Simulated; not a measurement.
# GaP: the cost of one run

Program: an electronic-structure code. Level of theory: DFT LDA, scalar-relativistic, plane waves, PAW. These are calculated values, not measurements.

1 further run of the same task is left out (set aside as unsound or not needed).

**1. The structure to begin with**

The structure is cubic, space group F-43m (No. 216). Conventional cell: a = 5.451 Å, b = 5.451 Å, c = 5.451 Å, α = 90.00°, β = 90.00°, γ = 90.00°. Ga (site symmetry -43m) is surrounded by 4 P at 2.36 Å. Around P (site symmetry -43m) lie 4 Ga at 2.36 Å.

Coordinates:

```
Ga P
1.0
     0.00000    2.72525    2.72525
     2.72525    0.00000    2.72525
     2.72525    2.72525    0.00000
Ga P
1 1
Direct
  0.00000 0.00000 0.00000
  0.75000 0.75000 0.75000
```

The structure comes from the Crystallography Open Database.

**6. The grid**

The energy is mapped over two normal modes frozen in (zone-centre modes of the cell shown).

The axes are (1) amplitude of mode 4 (365 cm⁻¹), largest displacement: 11 values from −0.165 Å; (2) amplitude of mode 5 (365 cm⁻¹), largest displacement: 11 values from −0.165 Å.

Nothing else is relaxed (the cell and all other modes fixed). Energies count from the relaxed high-symmetry cell. Points are written as (first, second).

The patterns, per unit of each coordinate (Å):

| atom | x1 | y1 | z1 | x2 | y2 | z2 |
| --- | --- | --- | --- | --- | --- | --- |
| Ga1 | -0.444 | 0.000 | 0.000 | 0.000 | 0.000 | -0.444 |
| P2 | 1.000 | 0.000 | 0.000 | 0.000 | 0.000 | 1.000 |

(The set-up runs are not shown.)

**7. Grid point (−0.033 Å, −0.033 Å)**

input.yaml

```yaml
crystal:
  lattice:
    - [0.0, 2.6957057122, 2.6957057122]
    - [2.6957057122, 0.0, 2.6957057122]
    - [2.6957057122, 2.6957057122, 0.0]
  atoms:
    - { symbol: Ga, position: [0.0, 0.0054382523, 0.0] }
    - { symbol: P, position: [0.75, 0.7377583076, 0.75] }
basis:
  ecutwfc: 420
kpoints:
  mp_grid: { grid: [10, 10, 10] }
hamiltonian:
  xc: lda
  pseudopotentials: { kind: paw, paw: { folder: soft_1 } }
scf:
  occupations: { method: gaussian, width: 0.05 }
output:
  forces: true
  stress: true
  eigenvalues: true
```

The run is started by

```bash
$ dft run input.yaml --threads 1 --pin off --max-ram 2048MiB --backend cpu --events-out ev --progress --plain --runs-dir out
```

What time and memory should one allow on 1 thread of Intel Xeon Platinum 8259CL at 2.50GHz (Skylake/Cascade Lake), shared host?

About 14 s, with a peak of 0.5 GiB.
